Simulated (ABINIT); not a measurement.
The system is HfTaNO3.

```
CELL_PARAMETERS angstrom
3.52345 0.00000 0.00000
0.00000 3.58959 0.00000
0.00000 0.00000 5.29425
ATOMIC_POSITIONS crystal
Ta 0.50000 0.50000 0.76067
Hf 0.00000 0.00000 0.23807
O 0.00000 0.50000 0.05921
O 0.50000 0.00000 0.43836
O 0.00000 0.50000 0.57461
N 0.50000 0.00000 0.92908
```

The cell comes from a database or a generator and needn't be the stable form of this composition.

Base run:

```yaml
Program: ABINIT 10.8.3 (patched build)
Functional: PBEsol
Potentials_or_basis: JTH PAW PBE v2.0
Cutoff: 707 eV
k_mesh: 8 × 8 × 5
Occupations: fermi-dirac, width 0.05 eV
Spin: no spin polarisation
```

Its results: band gap on the k mesh 1.84 eV, indirect (least direct gap 1.96 eV); pressure -8.4 GPa; largest force 0.150 eV/Å.

Task: The run is repeated on the same cell with these changes: functional from PBEsol to LDA; potentials or basis from JTH PAW PBE v2.0 to JTH PAW LDA v2.0. What comes out?

Result: Band gap on the k mesh 1.79 eV, indirect (least direct gap 1.92 eV); pressure -15.6 GPa; largest force 0.329 eV/Å.

Caveats: spin-orbit coupling is left out, which moves the levels of the heavy elements; the atomic spheres overlap; the PAW data sets were made with another functional, which shifts forces and pressure a little (some runs).

Wall-clock times with 6 atoms in the input: LDA band structure, 6 min; PBEsol band structure, 6.5 min. They ran on one thread of Intel Xeon 6975P-C (Granite Rapids). Launch command: `abinit run.abi > log 2>&1`. This isn't a like-for-like benchmark. The hosts were shared, so the times are rough.
